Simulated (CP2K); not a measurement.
**PM3 run of CH3Br (bromomethane)**

Aim: the energy change on altering one bond length of CH3Br (bromomethane) at PM3, from 2 runs. 

The calculation is run with CP2K 2026.2.

2 further runs of the same task are left out: 2 set aside as unsound or not needed.

**Experimental background.**

NIST CCCBDB quotes, for the gas: dipole moment 1.81 D.

The runs below are set against these values where they give the same quantity.

### Step 1. The system as given

CH3Br: 5 atoms, total charge 0, spin state singlet. As SMILES, `CBr`. The coordinates come from a PBE0-D4/def2-TZVP relaxation.

Bond lengths: C1–Br2 1.933 Å, C1–H3 1.086 Å, C1–H4 1.086 Å, C1–H5 1.086 Å. Angles: Br2–C1–H3 108.0°, Br2–C1–H4 108.0°, Br2–C1–H5 108.0°, H3–C1–H4 110.9°, H3–C1–H5 110.9°, H4–C1–H5 110.9°.

### Step 2. Energy and forces at PM3

mol.inp reads:

```
&GLOBAL
  PROJECT mol
  RUN_TYPE ENERGY_FORCE
  PRINT_LEVEL MEDIUM
&END GLOBAL

&FORCE_EVAL
  METHOD Quickstep
  &DFT
    &QS
      METHOD PM3
      EPS_DEFAULT 1.0E-10
      &SE
        &COULOMB
          CUTOFF [angstrom] 50
          RC_RANGE [angstrom] 0
        &END COULOMB
        &EXCHANGE
          CUTOFF [angstrom] 50
          RC_RANGE [angstrom] 0
        &END EXCHANGE
      &END SE
    &END QS
    &POISSON
      PERIODIC NONE
      POISSON_SOLVER ANALYTIC
    &END POISSON
    &SCF
      SCF_GUESS ATOMIC
      EPS_SCF 1.0E-06
      MAX_SCF 40
      &OT
        MINIMIZER DIIS
        PRECONDITIONER FULL_ALL
      &END OT
      &OUTER_SCF
        EPS_SCF 1.0E-06
        MAX_SCF 5
      &END OUTER_SCF
    &END SCF
    &PRINT
      &MOMENTS
        PERIODIC F
        REFERENCE COM
        MAX_MOMENT 1
      &END MOMENTS
      &MO_CUBES
        NLUMO 5
        NHOMO -1
        WRITE_CUBE F
      &END MO_CUBES
      &HIRSHFELD OFF
      &END HIRSHFELD
    &END PRINT
  &END DFT
  &SUBSYS
    &CELL
      ABC 11.9 12.1 11.8
      PERIODIC NONE
    &END CELL
    &COORD
      SCALED T
      C    0.48702941   0.51809504   0.50135593
      Br   0.58008824   0.41164876   0.42325424
      H    0.53936555   0.58835124   0.52363559
      H    0.45341597   0.47861570   0.57674576
      H    0.41991176   0.54269008   0.44433051
    &END COORD
  &END SUBSYS
  &PRINT
    &FORCES ON
    &END FORCES
  &END PRINT
&END FORCE_EVAL
```

The run is started by

```sh
OMP_NUM_THREADS=1 cp2k.psmp -i mol.inp -o mol.out
```

Standard output:

```text
CP2K| version string:                                       CP2K version 2026.2
[...]
 GLOBAL| Method name                                                        CP2K
[...]
 GLOBAL| Run type                                                   ENERGY_FORCE
[...]
                             - Atoms:                                          5
[...]
                             - Spherical basis functions:                     11
[...]
 Number of electrons:                                                         14
[...]
     1 OT DIIS     0.15E+00    0.0     0.49372124       -16.9795903338 -1.70E+01
[...]
     3 OT DIIS     0.15E+00    0.0     0.00000031       -19.0514835680 -2.42E-11
  *** SCF run converged in     3 steps ***
  Core-core repulsion energy [eV]:                            440.78783659804668
  Core Hamiltonian energy [eV]:                              -847.37574017532165
  Two-electron integral energy [eV]:                         -223.65865765497725
  Electronic energy [eV]:                                    -959.20506900281032
  Total energy [eV]:                                         -518.41723240476358
  Atomic reference energy [eV]:                               518.33789338204565
  Heat of formation [kcal/mol]:                                -1.82960147328210
[...]
 SE_DIPOLE| Moment [Debye]          0.86718697      -1.00866104      -0.72177325
 SE_DIPOLE| Derivative [a.u.]       0.00000000       0.00000000       0.00000000
 *** WARNING in qs_scf_post_se.F:140 :: Printing of MO cube files not ***
 *** implemented for Semi-Empirical method.                           ***
 ENERGY| Total FORCE_EVAL ( QS ) energy [hartree]            -19.051483567967196
 FORCES| Atomic forces [hartree/bohr]
 FORCES|   Atom     x               y               z               |f|
 FORCES|      1 -4.82361790E-04  6.47041820E-04  5.32424548E-04   9.66856718E-04
 FORCES|      2  5.51569558E-03 -6.41680368E-03 -4.59346928E-03   9.62799186E-03
 FORCES|      3  5.60583335E-04  3.61624969E-03  1.65088274E-03   4.01458956E-03
 FORCES|      4 -2.21928463E-03  4.89609156E-06  3.37163276E-03   4.03647813E-03
 FORCES|      5 -3.37463250E-03  2.14861609E-03 -9.61470764E-04   4.11450138E-03
 FORCES| Sum     1.66533454E-16 -2.77555756E-17  1.94289029E-16
 FORCES| Total atomic force                                       2.57394619E-16
[...]
```

Run time: 0.99 s. Hardware: 1 thread of Arm Neoverse N1, shared host; peak memory 0.14 GiB.

### Step 3. The distorted shape

qs.inp reads:

```
&GLOBAL
   PROJECT_NAME qs
   RUN_TYPE ENERGY_FORCE
   PRINT_LEVEL MEDIUM
&END
&FORCE_EVAL
   METHOD QUICKSTEP
   &DFT
      CHARGE 0
      MULTIPLICITY 1
      &QS
         METHOD PM3
         EPS_DEFAULT 1.0E-10
         &SE
            &COULOMB
               CUTOFF [angstrom] 50
               RC_RANGE [angstrom] 0
            &END
            &EXCHANGE
               CUTOFF [angstrom] 50
               RC_RANGE [angstrom] 0
            &END
         &END
      &END
      &POISSON
         PERIODIC NONE
         POISSON_SOLVER ANALYTIC
      &END
      &SCF
         SCF_GUESS ATOMIC
         EPS_SCF 1.0E-06
         MAX_SCF 40
         &OT ON
            MINIMIZER DIIS
            PRECONDITIONER FULL_ALL
         &END
         &OUTER_SCF
            EPS_SCF 1.0E-06
            MAX_SCF 5
         &END
      &END
      &PRINT
         &MOMENTS
            PERIODIC F
            REFERENCE COM
            MAX_MOMENT 1
         &END
         &MO_CUBES
            NLUMO 5
            NHOMO -1
            WRITE_CUBE F
         &END
         &HIRSHFELD OFF
         &END
      &END
   &END
   &SUBSYS
      &CELL
         ABC [angstrom] 13 13.4 12.7
         PERIODIC NONE
      &END
      &COORD
         SCALED T
         C    0.44553538   0.56439836   0.53754264
         Br   0.61590308   0.37216134   0.39241012
         H    0.49344308   0.62783866   0.55824343
         H    0.41476615   0.52874910   0.60758988
         H    0.38409692   0.58660731   0.48455839
      &END
   &END
   &PRINT
      &FORCES ON
      &END
   &END
&END
```

The run is started by

```sh
OMP_NUM_THREADS=1 cp2k.psmp -i qs.inp -o qs.out
```

Standard output:

```text
CP2K| version string:                                       CP2K version 2026.2
[...]
 GLOBAL| Method name                                                        CP2K
[...]
 GLOBAL| Run type                                                   ENERGY_FORCE
[...]
                             - Atoms:                                          5
[...]
                             - Spherical basis functions:                     11
[...]
 Number of electrons:                                                         14
[...]
     1 OT DIIS     0.15E+00    0.0     0.53821699       -16.9749230823 -1.70E+01
[...]
    15 OT DIIS     0.15E+00    0.0     0.00000093       -18.8691360722 -2.88E-10
  *** SCF run converged in    15 steps ***
  Core-core repulsion energy [eV]:                            311.15722177116669
  Core Hamiltonian energy [eV]:                              -853.16868183333258
  Two-electron integral energy [eV]:                           57.11231071848761
  Electronic energy [eV]:                                    -824.61252647408890
  Total energy [eV]:                                         -513.45530470292215
  Atomic reference energy [eV]:                               518.33789338204565
  Heat of formation [kcal/mol]:                               112.59517869931130
[...]
 SE_DIPOLE| Moment [Debye]          4.65984995      -5.41986840      -3.87812104
 SE_DIPOLE| Derivative [a.u.]       0.00000000       0.00000000       0.00000000
 *** WARNING in qs_scf_post_se.F:140 :: Printing of MO cube files not ***
 *** implemented for Semi-Empirical method.                           ***
 ENERGY| Total FORCE_EVAL ( QS ) energy [hartree]            -18.869136072243744
 FORCES| Atomic forces [hartree/bohr]
 FORCES|   Atom     x               y               z               |f|
 FORCES|      1 -2.81639389E-02  3.28434658E-02  2.35704103E-02   4.92693104E-02
 FORCES|      2 -1.07287639E-02  1.24783636E-02  8.92853613E-03   1.87225717E-02
 FORCES|      3  1.56544414E-02 -1.30659633E-02 -1.04784367E-02   2.29255004E-02
 FORCES|      4  1.23070810E-02 -1.74146117E-02 -8.41017526E-03   2.29230014E-02
 FORCES|      5  1.09311804E-02 -1.48412544E-02 -1.36103344E-02   2.29127637E-02
 FORCES| Sum     2.77555756E-17 -8.32667268E-17 -4.16333634E-17
 FORCES| Total atomic force                                       9.71445147E-17
[...]
```

It took 1.1 s on 1 thread of Arm Neoverse N1, shared host; peak memory 0.14 GiB.

### Step 4. Outcome

Level: PM3.

| quantity | value |
| --- | --- |
| first shape: total energy | -19.05148 Eh |
| first shape: dipole moment | 1.51 D |
| first shape: heat of formation | -1.8 kcal/mol |
| first shape: largest force on an atom | 0.495 eV/Å |
| distorted shape: total energy | -18.86914 Eh |
| distorted shape: dipole moment | 8.13 D |
| distorted shape: heat of formation at this unrelaxed shape | 112.6 kcal/mol |
| distorted shape: largest force on an atom | 2.534 eV/Å |
| energy change with the C1–Br2 bond stretched from 1.933 to 3.865 Å | 4.962 eV |

In words: One bond (distorted shape) is far stretched, which a spin-restricted single reference describes badly. With the C1–Br2 bond stretched from 1.933 to 3.865 Å the energy rises by 4.96 eV (479 kJ/mol). The first shape isn't relaxed at this level, so the change isn't measured from a minimum. A restricted reference can't describe the breaking bond well at this length. The largest force (first shape) is 0.50 eV/Å: the shape isn't a stationary point for this species at this level. The measured dipole moment is 1.81 D (NIST CCCBDB); the computed value is 0.30 D (16 %) too low.
